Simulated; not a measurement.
# AlGaHO (doublet): wB97M-V, B2PLYP, RPA-PBE over vertical spin and charge gaps and displaced geometries, cc-pVDZ, part 2 of 2

Gaussian basis; cc-pVDZ, all electrons in the functionals, frozen cores in the correlation of double hybrids and RPA. The steps go on from the part before.

## (13) B2PLYP, displaced geometry v2

File in.yaml:

```yaml
crystal:
  periodic: [false, false, false]
  atoms:
    - {symbol: Al, position_ang: [0.064568, 0.023749, -3.136259]}
    - {symbol: Ga, position_ang: [-0.100306, 0.032123, -0.441665]}
    - {symbol: O, position_ang: [-0.023685, -0.000301, 1.304055]}
    - {symbol: H, position_ang: [0.059423, -0.055571, 2.273869]}
basis:
  gaussian: {orbitals: cc-pVDZ}
magnetization: {spin_polarized: true, initial_magnetization: 1}
hamiltonian: {xc: {name: B2PLYP}}
correlation: {electrons: outside_noble_gas}
```

Run with:

```console
dft run in.yaml --threads 1 --pin off --events-out ev --progress --plain --max-ram 2393MiB
```

Standard output, cut to the lines that bear on the results:

```text
Functional definition: B2PLYP
  name "B2PLYP"
  cite "Grimme, J. Chem. Phys. 124, 034108 (2006) doi:10.1063/1.2148954"
  cite "Becke, Phys. Rev. A 38, 3098 (1988) doi:10.1103/PhysRevA.38.3098"
  cite "Lee, Yang & Parr, Phys. Rev. B 37, 785 (1988) doi:10.1103/PhysRevB.37.785"
[...]
677 factors; integrals over basis functions are off by at most 1.4e-3 eV
[...]
mean field -61017.73627266 eV, -2242.3604487132 hartree, gradient 1.7e-6 eV, S^2 0.757177; 6 other end points of the search recorded, 0 dependent functions left out
20 core orbitals not correlated, not the lowest: weight in the atoms' cores, before any rotation towards them, 0.836 or more for the frozen orbitals, at most 0.154 for the correlated occupied ones
reference -61017.73640278 eV, -2242.3604534949 hartree; 7, 6 occupied and 37, 38 virtual orbitals, 677 factors
second order -9.62147369 eV of doubles, -0.00000000 eV of singles
Total energy: -61020.33420067 eV, -2242.4559208067 hartree
```

It took 26 s on 1 thread of Arm Neoverse V2, shared host.

From the report: ⟨S²⟩ of the determinant 0.757 (pure doublet: 0.75).

From charge 0, doublet: +0.6 kJ/mol.

## (14) RPA-PBE, charge 0, doublet

File in.yaml:

```yaml
crystal:
  periodic: [false, false, false]
  atoms:
    - {symbol: Al, position_ang: [0.000000, 0.000000, -3.127100]}
    - {symbol: Ga, position_ang: [0.000000, 0.000000, -0.444100]}
    - {symbol: O, position_ang: [0.000000, 0.000000, 1.309800]}
    - {symbol: H, position_ang: [0.000000, 0.000000, 2.261400]}
basis:
  gaussian: {orbitals: cc-pVDZ}
magnetization: {spin_polarized: true, initial_magnetization: 1}
hamiltonian: {xc: {name: PBE}}
correlation: {method: rpa, electrons: outside_noble_gas}
```

Same command.

Standard output, cut to the lines that bear on the results:

```text
Functional definition: PBE
  name "PBE"
  cite "Perdew, Burke & Ernzerhof, Phys. Rev. Lett. 77, 3865 (1996) doi:10.1103/PhysRevLett.77.3865"
  parent pbe
[...]
677 factors; integrals over basis functions are off by at most 1.4e-3 eV
[...]
mean field -61022.93120454 eV, -2242.5513589385 hartree, gradient 4.1e-6 eV, S^2 0.754422; 3 other end points of the search recorded, 0 dependent functions left out
20 core orbitals not correlated, not the lowest: weight in the atoms' cores, before any rotation towards them, 0.913 or more for the frozen orbitals, at most 0.071 for the correlated occupied ones
reference -60967.86522578 eV, -2240.5277215440 hartree; 7, 6 occupied and 37, 38 virtual orbitals, 677 factors
Total energy: -60980.82639470 eV, -2241.0040357166 hartree
```

Run time: 5.5 s. Hardware: 1 thread of Arm Neoverse V2, shared host.

From the report: ⟨S²⟩ of the determinant 0.754 (pure doublet: 0.75).

## (15) RPA-PBE, charge 0, quartet

Edit in.yaml of step 14 so:

```diff
@@ -9,3 +9,3 @@
   gaussian: {orbitals: cc-pVDZ}
-magnetization: {spin_polarized: true, initial_magnetization: 1}
+magnetization: {spin_polarized: true, initial_magnetization: 3}
 hamiltonian: {xc: {name: PBE}}
```

The command is unchanged.

Standard output, cut to the lines that bear on the results:

```text
Functional definition: PBE
  name "PBE"
  cite "Perdew, Burke & Ernzerhof, Phys. Rev. Lett. 77, 3865 (1996) doi:10.1103/PhysRevLett.77.3865"
  parent pbe
[...]
677 factors; integrals over basis functions are off by at most 1.4e-3 eV
[...]
mean field -61021.02833640 eV, -2242.4814298241 hartree, gradient 7.8e-7 eV, S^2 3.752032; 0 other end points of the search recorded, 0 dependent functions left out
20 core orbitals not correlated, not the lowest: weight in the atoms' cores, before any rotation towards them, 0.893 or more for the frozen orbitals, at most 0.084 for the correlated occupied ones
reference -60966.56556541 eV, -2240.4799599063 hartree; 8, 5 occupied and 36, 39 virtual orbitals, 677 factors
Total energy: -60978.99688950 eV, -2240.9368026404 hartree
```

It took 3.8 s on 1 thread of Arm Neoverse V2, shared host.

From the report: ⟨S²⟩ of the determinant 3.752 (pure quartet: 3.75).

From charge 0, doublet: +176.5 kJ/mol.

## (16) RPA-PBE, charge 1, singlet

Edit in.yaml of step 15 so:

```diff
@@ -9,3 +9,3 @@
   gaussian: {orbitals: cc-pVDZ}
-magnetization: {spin_polarized: true, initial_magnetization: 3}
+total_charge: 1
 hamiltonian: {xc: {name: PBE}}
```

Launched as before.

Standard output, cut to the lines that bear on the results:

```text
Functional definition: PBE
  name "PBE"
  cite "Perdew, Burke & Ernzerhof, Phys. Rev. Lett. 77, 3865 (1996) doi:10.1103/PhysRevLett.77.3865"
  parent pbe
[...]
677 factors; integrals over basis functions are off by at most 1.4e-3 eV
[...]
mean field -61016.99204555 eV, -2242.3330988712 hartree, gradient 8.0e-7 eV, S^2 0.000000; 0 other end points of the search recorded, 0 dependent functions left out
20 core orbitals not correlated, not the lowest: weight in the atoms' cores, before any rotation towards them, 0.871 or more for the frozen orbitals, at most 0.109 for the correlated occupied ones
reference -60962.51321051 eV, -2240.3310386105 hartree; 6, 6 occupied and 38, 38 virtual orbitals, 677 factors
Total energy: -60975.00579133 eV, -2240.7901324881 hartree
```

Run time: 2.5 s. Hardware: 1 thread of Arm Neoverse V2, shared host.

From charge 0, doublet: +561.6 kJ/mol.

## (17) RPA-PBE, charge 1, triplet

Edit in.yaml of step 16 so:

```diff
@@ -10,2 +10,3 @@
 total_charge: 1
+magnetization: {spin_polarized: true, initial_magnetization: 2}
 hamiltonian: {xc: {name: PBE}}
```

Launched as before.

Standard output, cut to the lines that bear on the results:

```text
Functional definition: PBE
  name "PBE"
  cite "Perdew, Burke & Ernzerhof, Phys. Rev. Lett. 77, 3865 (1996) doi:10.1103/PhysRevLett.77.3865"
  parent pbe
[...]
677 factors; integrals over basis functions are off by at most 1.4e-3 eV
[...]
mean field -61014.66756430 eV, -2242.2476757608 hartree, gradient 5.8e-6 eV, S^2 2.003081; 4 other end points of the search recorded, 0 dependent functions left out
20 core orbitals not correlated, not the lowest: weight in the atoms' cores, before any rotation towards them, 0.843 or more for the frozen orbitals, at most 0.141 for the correlated occupied ones
reference -60960.73036647 eV, -2240.2655203005 hartree; 7, 5 occupied and 37, 39 virtual orbitals, 677 factors
Total energy: -60972.70861370 eV, -2240.7057127673 hartree
```

Run time: 13 s. Hardware: 1 thread of Arm Neoverse V2, shared host.

From the report: ⟨S²⟩ of the determinant 2.003 (pure triplet: 2.00).

From charge 0, doublet: +783.2 kJ/mol.

## (18) RPA-PBE, displaced geometry v1

File in.yaml:

```yaml
crystal:
  periodic: [false, false, false]
  atoms:
    - {symbol: Al, position_ang: [0.002337, -0.001845, -3.104879]}
    - {symbol: Ga, position_ang: [0.001504, -0.017987, -0.433032]}
    - {symbol: O, position_ang: [0.049468, 0.041323, 1.278255]}
    - {symbol: H, position_ang: [-0.053309, -0.021491, 2.259657]}
basis:
  gaussian: {orbitals: cc-pVDZ}
magnetization: {spin_polarized: true, initial_magnetization: 1}
hamiltonian: {xc: {name: PBE}}
correlation: {method: rpa, electrons: outside_noble_gas}
```

The command is unchanged.

Standard output, cut to the lines that bear on the results:

```text
Functional definition: PBE
  name "PBE"
  cite "Perdew, Burke & Ernzerhof, Phys. Rev. Lett. 77, 3865 (1996) doi:10.1103/PhysRevLett.77.3865"
  parent pbe
[...]
677 factors; integrals over basis functions are off by at most 1.3e-3 eV
[...]
mean field -61022.87713384 eV, -2242.5493718769 hartree, gradient 2.7e-9 eV, S^2 0.754416; 5 other end points of the search recorded, 0 dependent functions left out
20 core orbitals not correlated, not the lowest: weight in the atoms' cores, before any rotation towards them, 0.898 or more for the frozen orbitals, at most 0.088 for the correlated occupied ones
reference -60967.78157380 eV, -2240.5246473906 hartree; 7, 6 occupied and 37, 38 virtual orbitals, 677 factors
Total energy: -60980.75031009 eV, -2241.0012396586 hartree
```

Run time: 15 s. Hardware: 1 thread of Arm Neoverse V2, shared host.

From the report: ⟨S²⟩ of the determinant 0.754 (pure doublet: 0.75).

From charge 0, doublet: +7.3 kJ/mol.

## (19) RPA-PBE, displaced geometry v2

File in.yaml:

```yaml
crystal:
  periodic: [false, false, false]
  atoms:
    - {symbol: Al, position_ang: [0.064568, 0.023749, -3.136259]}
    - {symbol: Ga, position_ang: [-0.100306, 0.032123, -0.441665]}
    - {symbol: O, position_ang: [-0.023685, -0.000301, 1.304055]}
    - {symbol: H, position_ang: [0.059423, -0.055571, 2.273869]}
basis:
  gaussian: {orbitals: cc-pVDZ}
magnetization: {spin_polarized: true, initial_magnetization: 1}
hamiltonian: {xc: {name: PBE}}
correlation: {method: rpa, electrons: outside_noble_gas}
```

Launched as before.

Standard output, cut to the lines that bear on the results:

```text
Functional definition: PBE
  name "PBE"
  cite "Perdew, Burke & Ernzerhof, Phys. Rev. Lett. 77, 3865 (1996) doi:10.1103/PhysRevLett.77.3865"
  parent pbe
[...]
677 factors; integrals over basis functions are off by at most 1.4e-3 eV
[...]
mean field -61022.93280319 eV, -2242.5514176878 hartree, gradient 1.7e-10 eV, S^2 0.754415; 3 other end points of the search recorded, 0 dependent functions left out
20 core orbitals not correlated, not the lowest: weight in the atoms' cores, before any rotation towards them, 0.906 or more for the frozen orbitals, at most 0.078 for the correlated occupied ones
reference -60967.83438520 eV, -2240.5265881737 hartree; 7, 6 occupied and 37, 38 virtual orbitals, 677 factors
Total energy: -60980.82621551 eV, -2241.0040291316 hartree
```

Wall time 39 s (1 thread of Arm Neoverse V2, shared host).

From the report: ⟨S²⟩ of the determinant 0.754 (pure doublet: 0.75).

From charge 0, doublet: 0.0 kJ/mol.

## (20) Against the wave-function levels

The yardstick is UCCSDT(Q), where the cluster series has nearly closed. It comes from earlier runs at the same points. Energies in kJ/mol, counted from charge 0, doublet; blanks weren't run or aren't comparable.

```csv
level,doublet to quartet,ionisation to the singlet cation,ionisation to the triplet cation,displacement v1,displacement v2
UCCSDT(Q),163.4,545.0,765.0,7.0,0.6
wB97M-V,221.8,541.2,809.6,5.6,0.9
B2PLYP,193.8,549.7,783.5,6.4,0.6
RPA-PBE,176.5,561.6,783.2,7.3,0.0
```

Largest miss and mean time a point (UCCSDT(Q) took 2.5 min a point; shared hosts):

```
  level  largest miss (kJ/mol)                             where  time a point
wB97M-V                  +58.4                doublet to quartet          44 s
 B2PLYP                  +30.4                doublet to quartet          12 s
RPA-PBE                  +18.2  ionisation to the triplet cation          13 s
```

## (21) Summary of results

This closing draws on all 2 parts.

| quantity | value |
| --- | --- |
| doublet to quartet, UCCSDT(Q) | 163.4 kJ/mol |
| ionisation to the singlet cation, UCCSDT(Q) | 545.0 kJ/mol |
| ionisation to the triplet cation, UCCSDT(Q) | 765.0 kJ/mol |
| displacement v1, UCCSDT(Q) | 7.0 kJ/mol |
| displacement v2, UCCSDT(Q) | 0.6 kJ/mol |
| largest miss, wB97M-V | +58.4 kJ/mol (doublet to quartet) |
| largest miss, B2PLYP | +30.4 kJ/mol (doublet to quartet) |
| largest miss, RPA-PBE | +18.2 kJ/mol (ionisation to the triplet cation) |

In words: Of the functionals, RPA-PBE keep the smallest largest miss at the points compared (at most 18.2 kJ/mol) and wB97M-V strays most (58.4 kJ/mol, at doublet to quartet). Functionals and the yardstick converge differently with the basis, so part of each miss in cc-pVDZ is the basis.
